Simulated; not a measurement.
# CuI: independent-particle optics, part 4 of 4

Aim: the dielectric function of CuI in the independent-particle picture, and how it depends on the functional and on the gap. The runs, in order: HSE06 for the gap; optics with PBE on 6×6×4; optics with r2SCAN on 6×6×4; optics with PBE and scissors to the HSE06 gap on 6×6×4; optics with PBE with spin-orbit coupling on 6×6×2.

Plane waves, PAW; no local fields, no excitons; no spin polarisation; no spin-orbit coupling unless a run is so named. Earlier steps stand in the parts before.

### 6 Optics, PBE with spin-orbit coupling

The input, input.yaml:

```yaml
crystal:
  lattice:
    - [4.2469547059, 0.0, 0.0]
    - [-2.123477353, 3.677970664, 0.0]
    - [0.0, 0.0, 6.9996576868]
  atoms:
    - { symbol: Cu, position: [0.3333333333, 0.6666666667, 0.0064098744] }
    - { symbol: Cu, position: [0.6666666667, 0.3333333333, 0.5064098744] }
    - { symbol: I, position: [0.3333333333, 0.6666666667, 0.3785901256] }
    - { symbol: I, position: [0.6666666667, 0.3333333333, 0.8785901256] }
kpoints:
  mp_grid: { grid: [6, 6, 2] }
hamiltonian:
  xc: pbe
scf:
  occupations: { method: fermi_dirac, width: 0.02 }
  n_extra_bands: 32
magnetization:
  noncollinear: true
  spin_orbit: true
output:
  optics: { e_range: [0, 12], de: 0.05, sigma: 0.1, bands: scf }
```

Command:

```
dft run input.yaml --threads 4 --pin off --max-ram 3686MiB --backend cpu --events-out ev --progress --plain --runs-dir out
```

The program printed:

```text
Warning: RAYON_NUM_THREADS=4 ignored (pool sized by the plan → 4); use --threads N
scf.n_extra_bands = 32 over 72 filled bands (N_el = 72.0): the run solves 104 bands
Engine: dft, aarch64-unknown-linux-gnu
Pseudopotentials: kind: paw_fr
Pseudopotential: Cu, paw_fr, valence charge 19, recommended cutoff 420 eV (normal), Cu.paw#standard-fr
Pseudopotential: I, paw_fr, valence charge 17, recommended cutoff 420 eV (normal), I.paw#standard-fr
Functional definition: PBE
  parameter kappa = 0.804
  parameter beta = 0.06672455060314922
  exchange = pbe_x(kappa = kappa, mu = beta*pi^2/3)
  correlation = pbe_c(beta = beta)
non-collinear run that drives no moment, with spin-orbit: no starting moment large enough to seed its density (crystal.atoms[].spin), no starting occupations that ask for one, no magnetisation constraint and no magnetic field, so the semilocal B_xc is pinned to zero
Crystal: 4 atoms, lattice volume = 109.336 Å³
Basis set: ecut = 420 eV, 2105 PW (Γ)
Bands: 104, of which v1, the nominal top of the filled ones, is band 72 counted from 1 (71 counted from 0)
Symmetry: 12 space group operations + 12 with time reversal
Magnetic group: BNS 186.204 (UNI 1434), of the structure as read, at distance tolerance 4.8e-5 Å
k-points: 14 of 72
Projection manifold: j_resolved (fully-relativistic pseudo-atomic orbitals)
Non-local potential: Cu, projectors of the file, l = 0: 3, l = 1: 4, l = 2: 6, l = 3: 2
Non-local potential: I, projectors of the file, l = 0: 2, l = 1: 4, l = 2: 4, l = 3: 4
PAW form: soft (Blöchl's): semilocal exchange-correlation on the pseudo side does not see the compensation charge
PAW one-centre angular grid: Cu, 590 points (default); XC on 64 Gauss nodes
PAW one-centre angular grid: I, 590 points (default); XC on 96 Gauss nodes
Initial density: superposition of atomic densities (chi_scale 0.1, normalization cell, long waves kept (reshape's long-wave potential 0.00 eV rms))
Initial wavefunctions: pseudopotential atomic-orbital guess
Functional: x = pbe(κ = 0.804, μ = 0.2195149727645171), c = pbe(β = 0.06672455060314922)
SCF iter   1: F=—  HF=-28285.398422 eV  |F-HF|=—  |Δ(HF+E_count)|=         —  Δρ=7.59e-2  dr2=6.57e0  dr2_m=0.00e0 (ungated)  ethr=3.10e-3  |M|=0.00e0 ∫|m|=0.00e0 μB  |m|>n=0.0e0 m-floor=0.0e0 τ_xc=0.0e0  β_m=0.30  ⟨swp⟩=9.4  Hψ=8295  notcnv=0  defer=122
preconditioner: auto → Resta (q_TF=auto, 2.545 Å⁻¹)  ε∞=3.7  [insulator: Δε(μ)=1.364 eV  Ē_g=12.978 eV  σ=0.020 eV  W_gap=1.00  n_scr=34 (ndim 8)  ℏωp=21.3 eV  f_vac=0.138  D(μ)=0.00/eV (n_scr^D=0)  ε∞_Penn≈3.7]
spin=Noncollinear: Resta preconditioning applied to the charge; magnetization (m_x, m_y, m_z) channels mix plain (no charge-response kernel on spin).
SCF iter   2: F=—  HF=-28283.851591 eV  |F-HF|=—  |Δ(HF+E_count)|=    1.55e0  Δρ=2.31e-2  dr2=1.02e0  dr2_m=0.00e0 (ungated)  ethr=3.10e-3  |M|=0.00e0 ∫|m|=0.00e0 μB  |m|>n=0.0e0 m-floor=0.0e0 τ_xc=0.0e0  β_m=0.33  ⟨swp⟩=2.7  Hψ=2180  notcnv=0  defer=366
SCF iter   3: F=—  HF=-28283.559221 eV  |F-HF|=—  |Δ(HF+E_count)|=   2.92e-1  Δρ=1.41e-2  dr2=3.94e-1  dr2_m=0.00e0 (ungated)  ethr=1.41e-3  |M|=0.00e0 ∫|m|=0.00e0 μB  |m|>n=0.0e0 m-floor=0.0e0 τ_xc=0.0e0  β_m=0.46  ⟨swp⟩=3.1  Hψ=2258  notcnv=0  defer=360
SCF iter   4: F=—  HF=-28283.491968 eV  |F-HF|=—  |Δ(HF+E_count)|=   6.73e-2  Δρ=1.00e-2  dr2=5.64e-2  dr2_m=0.00e0 (ungated)  ethr=5.47e-4  |M|=0.00e0 ∫|m|=0.00e0 μB  |m|>n=0.0e0 m-floor=0.0e0 τ_xc=0.0e0  β_m=0.73  ⟨swp⟩=3.0  Hψ=1774  notcnv=0  defer=360
SCF iter   5: F=—  HF=-28283.509326 eV  |F-HF|=—  |Δ(HF+E_count)|=   1.74e-2  Δρ=4.85e-3  dr2=1.79e-2  dr2_m=0.00e0 (ungated)  ethr=7.84e-5  |M|=0.00e0 ∫|m|=0.00e0 μB  |m|>n=0.0e0 m-floor=0.0e0 τ_xc=0.0e0  β_m=0.66  ⟨swp⟩=2.1  Hψ=2261  notcnv=0  defer=360
SCF iter   6: F=—  HF=-28283.507555 eV  |F-HF|=—  |Δ(HF+E_count)|=   1.77e-3  Δρ=1.99e-3  dr2=3.28e-3  dr2_m=0.00e0 (ungated)  ethr=2.49e-5  |M|=0.00e0 ∫|m|=0.00e0 μB  |m|>n=0.0e0 m-floor=0.0e0 τ_xc=0.0e0  β_m=0.83  ⟨swp⟩=2.0  Hψ=1464  notcnv=0  defer=360
SCF iter   7: F=—  HF=-28283.507448 eV  |F-HF|=—  |Δ(HF+E_count)|=   1.08e-4  Δρ=2.12e-4  dr2=5.30e-5  dr2_m=0.00e0 (ungated)  ethr=4.56e-6  |M|=0.00e0 ∫|m|=0.00e0 μB  |m|>n=0.0e0 m-floor=0.0e0 τ_xc=0.0e0  β_m=0.91  ⟨swp⟩=2.0  Hψ=1606  notcnv=0  defer=360
SCF iter   8: F=—  HF=-28283.507489 eV  |F-HF|=—  |Δ(HF+E_count)|=   4.14e-5  Δρ=3.11e-5  dr2=2.11e-6  dr2_m=0.00e0 (ungated)  ethr=7.36e-8  |M|=0.00e0 ∫|m|=0.00e0 μB  |m|>n=0.0e0 m-floor=0.0e0 τ_xc=0.0e0  β_m=0.96  ⟨swp⟩=2.0  Hψ=1600  notcnv=0  defer=360
SCF iter   9: F=—  HF=-28283.507399 eV  |F-HF|=—  |Δ(HF+E_count)|=   8.98e-5  Δρ=6.46e-6  dr2=6.46e-8  dr2_m=0.00e0 (ungated)  ethr=2.94e-9  |M|=0.00e0 ∫|m|=0.00e0 μB  |m|>n=0.0e0 m-floor=0.0e0 τ_xc=0.0e0  β_m=0.98  ⟨swp⟩=2.0  Hψ=1829  notcnv=0  defer=360
SCF iter  10: F=—  HF=-28283.507399 eV  |F-HF|=—  |Δ(HF+E_count)|=   2.00e-7  Δρ=3.03e-6  dr2=9.95e-9  dr2_m=0.00e0 (ungated)  ethr=8.98e-11  |M|=0.00e0 ∫|m|=0.00e0 μB  |m|>n=0.0e0 m-floor=0.0e0 τ_xc=0.0e0  β_m=0.97  ⟨swp⟩=2.0  Hψ=1880  notcnv=0  defer=360
SCF iter  11: F=—  HF=-28283.507400 eV  |F-HF|=—  |Δ(HF+E_count)|=   1.88e-8  Δρ=4.14e-6  dr2=1.16e-8  dr2_m=0.00e0 (ungated)  ethr=1.38e-11  |M|=0.00e0 ∫|m|=0.00e0 μB  |m|>n=0.0e0 m-floor=0.0e0 τ_xc=0.0e0  β_m=0.84  ⟨swp⟩=2.0  Hψ=1880  notcnv=0  defer=360
SCF iter  12: F=—  HF=-28283.507400 eV  |F-HF|=—  |Δ(HF+E_count)|=  6.37e-10  Δρ=9.85e-7  dr2=8.51e-10  dr2_m=0.00e0 (ungated)  ethr=1.38e-11  |M|=0.00e0 ∫|m|=0.00e0 μB  |m|>n=0.0e0 m-floor=0.0e0 τ_xc=0.0e0  β_m=0.81  ⟨swp⟩=2.0  Hψ=1542  notcnv=0  defer=360
SCF iter  13: F=—  HF=-28283.507400 eV  |F-HF|=—  |Δ(HF+E_count)|=  1.67e-10  Δρ=1.46e-7  dr2=2.38e-11  dr2_m=0.00e0 (ungated)  ethr=1.18e-12  |M|=0.00e0 ∫|m|=0.00e0 μB  |m|>n=0.0e0 m-floor=0.0e0 τ_xc=0.0e0  β_m=0.89  ⟨swp⟩=2.0  Hψ=1543  notcnv=0  defer=360
SCF iter  14: F=-28283.507400 eV  HF=-28283.507400 eV  |F-HF|=0.00e0  |Δ(HF+E_count)|=  5.09e-11  Δρ=9.42e-8  dr2=5.95e-12  dr2_m=0.00e0 (ungated)  ethr=1.00e-12  |M|=0.00e0 ∫|m|=0.00e0 μB  |m|>n=0.0e0 m-floor=0.0e0 τ_xc=0.0e0  ⟨swp⟩=12.6  Hψ=7354  notcnv=0
SCF 1 converged in 14 iterations: F = -28283.507400 eV  dr2 = 5.95e-12
Optics k sum: 0 of 14 k-points
[...]
SCF converged after 14 iterations
Magnetization: |M| = 0.0000 μB,  M = (+0.0000, +0.0000, +0.0000) μB
Absolute magnetization: 0.0000 μB (∫|m|)
  site 0: m = (+0.0000, +0.0000, +0.0000) μB, |m| = 0.0000 μB  (R = 1.07 Å)
  site 1: m = (+0.0000, +0.0000, +0.0000) μB, |m| = 0.0000 μB  (R = 1.07 Å)
  site 2: m = (+0.0000, +0.0000, +0.0000) μB, |m| = 0.0000 μB  (R = 1.07 Å)
  site 3: m = (+0.0000, +0.0000, +0.0000) μB, |m| = 0.0000 μB  (R = 1.07 Å)
Free energy (F): -28283.507400 eV
Harris-Foulkes:  -28283.507400 eV  (|F-HF|=0.00e0)
Internal energy: -28283.507400 eV  (E = F + TS)
E sigma→0 (E₀):  -28283.507400 eV
Fermi energy:    9.127108 eV
--- Per-component energies (eV) ---
  E_band       = -1719.284432
  E_kinetic    = 980.103898
  E_local      = -15176.575781  (includes V_loc(G=0)·N_el)
  E_nonlocal   = 626.969285
  E_hartree    = 7058.752289
  E_xc         = -431.246643
  E_vxc        = -482.991737  (∫ρ·V_xc dr)
  E_paw        = -12991.172364  (= ΣΔE_a)
  E_vpaw       = -1784.295662  (= ΣTr[D̂ρ^β])
  E_aug_tail   = 0.000655  (compensation charges beyond the density's cutoff)
  E_ewald      = -8350.338740
  E_smearing   = -0.000000  (= −TS)
  E_closure    = 0.000000  (closes the sum)
  Σ components = -28283.507400   (vs F -28283.507400, Δ=0.00e0)
--- Band table (eV; the first three rows and the last of 14) ---
  k-point 0: bands = ["-103.1284", "-103.1284", "-103.1284", "-103.1284", "-62.2944", "-62.2944", "-62.2943", "-62.2943", "-59.7089", "-59.7089", "-59.7089", "-59.7089", "-59.7075", "-59.7075", "-59.7075", "-59.7075", "-38.3238", "-38.3238", "-38.3236", "-38.3236", "-38.3211", "-38.3211", "-38.3210", "-38.3210", "-36.6135", "-36.6135", "-36.6133", "-36.6133", "-36.6099", "-36.6099", "-36.6096", "-36.6096", "-36.6085", "-36.6085", "-36.6085", "-36.6085", "-5.6790", "-5.6790", "-5.1029", "-5.1029", "2.6254", "2.6254", "4.2916", "4.2916", "4.5535", "4.5535", "4.8579", "4.8579", "4.8761", "4.8761", "4.9073", "4.9073", "6.3994", "6.3994", "6.4319", "6.4319", "6.4424", "6.4424", "6.6033", "6.6033", "6.6598", "6.6598", "7.6461", "7.6461", "7.7758", "7.7758", "8.1317", "8.1317", "8.5454", "8.5454", "8.6008", "8.6008", "9.6522", "9.6522", "10.4996", "10.4996", "13.2620", "13.2620", "13.3123", "13.3123", "13.4247", "13.4247", "14.4145", "14.4145", "14.4896", "14.4896", "16.3480", "16.3480", "16.5199", "16.5199", "16.5367", "16.5367", "16.5463", "16.5463", "17.5060", "17.5060", "18.1806", "18.1806", "18.1910", "18.1910", "18.1952", "18.1952", "21.1495", "21.1495"]
  k-point 1: bands = ["-103.1285", "-103.1285", "-103.1285", "-103.1285", "-62.2944", "-62.2944", "-62.2944", "-62.2944", "-59.7089", "-59.7089", "-59.7089", "-59.7089", "-59.7075", "-59.7075", "-59.7075", "-59.7075", "-38.3237", "-38.3237", "-38.3237", "-38.3237", "-38.3211", "-38.3211", "-38.3211", "-38.3211", "-36.6134", "-36.6134", "-36.6134", "-36.6134", "-36.6097", "-36.6097", "-36.6097", "-36.6097", "-36.6085", "-36.6085", "-36.6085", "-36.6085", "-5.4100", "-5.4100", "-5.4100", "-5.4100", "3.5272", "3.5272", "3.5272", "3.5272", "4.5898", "4.5898", "4.5898", "4.5898", "4.8840", "4.8840", "4.8840", "4.8840", "6.4720", "6.4720", "6.4720", "6.4720", "6.5240", "6.5240", "6.5240", "6.5240", "7.1229", "7.1229", "7.1229", "7.1229", "7.9342", "7.9342", "7.9342", "7.9342", "8.1637", "8.1637", "8.1637", "8.1637", "10.8091", "10.8091", "10.8091", "10.8091", "13.6663", "13.6663", "13.6663", "13.6663", "13.7226", "13.7226", "13.7226", "13.7226", "13.8781", "13.8781", "13.8781", "13.8781", "17.1953", "17.1953", "17.1953", "17.1953", "18.2540", "18.2540", "18.2540", "18.2540", "18.3125", "18.3125", "18.3125", "18.3125", "20.3963", "20.3963", "20.3963", "20.3963"]
  k-point 2: bands = ["-103.1285", "-103.1285", "-103.1285", "-103.1285", "-62.2944", "-62.2944", "-62.2944", "-62.2944", "-59.7089", "-59.7089", "-59.7089", "-59.7089", "-59.7075", "-59.7075", "-59.7075", "-59.7075", "-38.3238", "-38.3238", "-38.3236", "-38.3236", "-38.3211", "-38.3211", "-38.3210", "-38.3210", "-36.6134", "-36.6134", "-36.6133", "-36.6132", "-36.6099", "-36.6099", "-36.6096", "-36.6096", "-36.6085", "-36.6084", "-36.6084", "-36.6084", "-5.5598", "-5.5598", "-5.0389", "-5.0369", "2.7321", "2.8449", "4.0442", "4.0600", "4.1913", "4.3440", "4.6753", "4.6795", "4.7748", "4.7946", "4.8628", "4.8910", "6.2958", "6.3702", "6.4042", "6.4271", "6.4689", "6.4820", "6.5573", "6.5975", "6.6382", "6.7168", "7.2065", "7.2075", "7.4419", "7.4631", "7.7115", "7.7219", "8.1060", "8.1200", "8.3221", "8.3789", "10.6302", "10.6455", "11.2427", "11.3471", "12.7892", "12.8423", "13.6346", "13.6393", "13.6594", "13.6900", "14.3940", "14.3979", "15.0346", "15.0918", "15.1833", "15.2015", "15.8521", "15.8703", "16.2724", "16.2819", "17.9033", "17.9109", "18.4036", "18.4284", "19.1984", "19.1993", "19.4103", "19.4228", "19.8483", "19.9210", "20.5336", "20.5698"]
  k-point 13: bands = ["-103.1285", "-103.1285", "-103.1285", "-103.1285", "-62.2944", "-62.2944", "-62.2944", "-62.2944", "-59.7089", "-59.7089", "-59.7089", "-59.7089", "-59.7076", "-59.7076", "-59.7076", "-59.7076", "-38.3237", "-38.3237", "-38.3236", "-38.3236", "-38.3209", "-38.3209", "-38.3209", "-38.3209", "-36.6132", "-36.6132", "-36.6132", "-36.6132", "-36.6098", "-36.6098", "-36.6098", "-36.6098", "-36.6082", "-36.6082", "-36.6081", "-36.6081", "-4.9398", "-4.9398", "-4.9373", "-4.9373", "2.7511", "2.7511", "3.0306", "3.0306", "3.6370", "3.6370", "4.0981", "4.0981", "4.7568", "4.7568", "4.9011", "4.9011", "6.2770", "6.2770", "6.4700", "6.4700", "6.5111", "6.5111", "6.5888", "6.5888", "6.6415", "6.6415", "6.8020", "6.8020", "6.8057", "6.8057", "6.9191", "6.9191", "7.3155", "7.3155", "7.3387", "7.3387", "11.6531", "11.6531", "11.7180", "11.7180", "13.3860", "13.3860", "13.5335", "13.5335", "14.1634", "14.1634", "14.4422", "14.4422", "16.1995", "16.1995", "16.3088", "16.3088", "16.5263", "16.5263", "16.5999", "16.5999", "19.7364", "19.7364", "19.7809", "19.7809", "21.2213", "21.2213", "21.2745", "21.2745", "22.4166", "22.4166", "22.5501", "22.5501"]
```

Run time: 9.3 min. Hardware: 4 threads of Arm Neoverse V1, shared host; peak memory 1.5 GiB.

optics.tsv begins:

```
# eps_inf(xx yy zz) = 6.514930 6.514930 6.659254
# eps_inf_bands = summed_by_request
# eps_inf_summed_bands(xx yy zz) = 6.514930 6.514930 6.659254
# eps2_relative_error = 0.0026
# eps_inf_relative_error = 0.0037
# f_sum_n_eff(xx yy zz) = 19.341023 19.341023 19.342831 of n_electrons = 72.000000
# n_bands = 104
# valid_up_to_ev = 10.953463
# least_direct_gap_ev = 1.051419e0 at k(fractional) = 0.000000 0.000000 0.000000, k_point = 0, channel = 0, bands = 71 72 (counted from 0)
```

The dielectric function from optics.tsv (yy equals xx), one row in 13 (narrow peaks fall between the rows), cut at 10.9 eV, above which the bands summed leave lines out:

```csv
E (eV),ε₂ xx,ε₂ zz,ε₁ xx,ε₁ zz
0.85,0.00,0.00,6.86,7.01
1.50,0.75,0.79,7.21,7.52
2.15,0.99,1.22,7.52,7.68
2.80,2.29,1.74,8.90,8.80
3.45,4.54,7.15,8.63,8.98
4.10,6.09,6.29,6.21,5.73
4.75,4.72,5.39,6.43,6.35
5.40,8.05,7.65,3.38,2.69
6.05,6.94,6.71,4.33,4.89
6.70,10.86,10.49,-0.33,-0.06
7.35,5.19,5.09,-2.30,-2.00
8.00,5.20,5.21,-0.53,-0.80
8.65,4.42,4.38,-1.75,-2.02
9.30,3.55,3.68,-1.83,-1.95
9.95,2.34,2.01,-1.75,-1.95
10.60,1.91,1.75,-1.37,-1.30
```

Tallest peaks of ε₂ in the range shown (mean of the periodic axes): 7.0 at 3.80 eV, 9.2 at 5.20 eV, 11.2 at 6.55 eV.

### 7 Comparison

| level | mesh | least direct gap on the mesh (eV) | ε∞ | tallest peak of ε₂ | time |
| --- | --- | --- | --- | --- | --- |
| PBE | 6×6×4 | 1.21 | 6.67 (xx, yy), 6.80 (zz) | 11.6 at 6.70 eV | 2.6 min |
| r2SCAN | 6×6×4 | 1.71 | 5.85 (xx, yy), 5.96 (zz) | 10.6 at 7.25 eV | 3.3 min |
| PBE + 1.50 eV scissors | 6×6×4 | 2.71 | 5.40 (xx, yy), 5.49 (zz) | 11.6 at 8.20 eV | 2.4 min |
| PBE with spin-orbit coupling | 6×6×2 | 1.05 | 6.51 (xx, yy), 6.66 (zz) | 11.2 at 6.55 eV (complete to 10.9 eV) | 9.3 min |

### 8 Results

This closing draws on all 4 parts.

```
                                        quantity                                  value
                                         ε∞, PBE               6.67 (xx, yy), 6.80 (zz)
                                      ε∞, r2SCAN               5.85 (xx, yy), 5.96 (zz)
                      ε∞, PBE + 1.50 eV scissors               5.40 (xx, yy), 5.49 (zz)
                ε∞, PBE with spin-orbit coupling               6.51 (xx, yy), 6.66 (zz)
                         tallest peak of ε₂, PBE                        11.6 at 6.70 eV
                      tallest peak of ε₂, r2SCAN                        10.6 at 7.25 eV
      tallest peak of ε₂, PBE + 1.50 eV scissors                        11.6 at 8.20 eV
tallest peak of ε₂, PBE with spin-orbit coupling  11.2 at 6.55 eV (complete to 10.9 eV)
                                HSE06 direct gap                                2.71 eV
```

What this shows: PBE + 1.50 eV scissors has the widest direct gap (2.71 eV) and PBE with spin-orbit coupling the narrowest (1.05 eV); ε∞ is 5.43 and 6.56 (mean of the axes); the spin-orbit run sums fewer bands, so its ε∞ isn't like for like. Spin-orbit coupling moves the direct gap by -0.16 eV; ε∞ doesn't compare between these two runs, as the bands summed differ. The meshes differ between the runs, and peak heights and places move with the mesh, so part of any difference isn't the level's. The response is anisotropic: with PBE ε∞ is 6.67 (xx, yy), 6.80 (zz). Local fields and excitons are left out: both change ε∞, and without excitons the onset lacks its lines.
